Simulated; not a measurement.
# YbPd2 under changes of volume

One of the cells (21.491 Å³/atom); the others are scaled copies at fixed shape and fractional positions:

```xyz
3
Lattice="-1.9266 1.9266 4.3423 1.9266 -1.9266 4.3423 1.9266 1.9266 -4.3423" Properties=species:S:1:pos:R:3 pbc="T T T"
Yb    0.0000    0.0000    0.0000
Pd    1.9266    0.0000    2.1711
Pd    0.0000    1.9266    2.1711
```

The cell comes from a database or a generator and needn't be the stable form of this composition.

```yaml
Program: an electronic-structure code
Functional: PBE
Potentials_or_basis: built-in PAW
Cutoff: "420 eV (not typed: the program's choice for these potentials)"
k_mesh: 10 × 10 × 10
Occupations: fermi-dirac, width 0.05 eV
Spin: collinear spin, ferromagnetic start
Starting_moments: "[1.0, 0.0, 0.0] μB"
```

| volume (Å³/atom) | energy over the lowest point (meV/atom) | pressure (GPa) |
| --- | --- | --- |
| 20.201 | 42.14 | 8.3 |
| 20.631 | 23.29 | 5.9 |
| 21.061 | 10.41 | 3.8 |
| 21.491 | 2.84 | 1.9 |
| 21.921 | 0.00 | 0.3 |
| 22.351 | 1.36 | -1.2 |
| 22.780 | ? | ? |

Question: What does the run at 22.780 Å³/atom give?

Answer: Energy over the lowest point 6.47 meV/atom; pressure -2.5 GPa.

Worked out: A Birch-Murnaghan fit of order 3 (a polynomial in V^(-2/3)) to the other rows has its minimum at 21.99 Å³/atom with B0 = V·E''(V) = 79 GPa and B' = 5.0 at fixed shape and positions, which overstates the stiffness. It gives 6.45 meV/atom at 22.780 Å³/atom, against the run's 6.47, and -dE/dV = -2.5 GPa, against -2.5.

Energies are extrapolated to zero smearing.

Caveats: without U or exact exchange the f levels are misplaced, which can close gaps and shift moments and volumes.

Cost: 7 timed runs behind this (PBE single point; inputs of 3 atoms) took 27 to 39 s of wall time each (median 32 s), on 2 threads of Arm Neoverse V1. Launch command: `dft run input.yaml --threads 2 --pin off --max-ram 5120MiB --backend cpu --events-out ev --progress --plain --runs-dir out`. The hosts were shared, so the times are rough. The program was a development build.
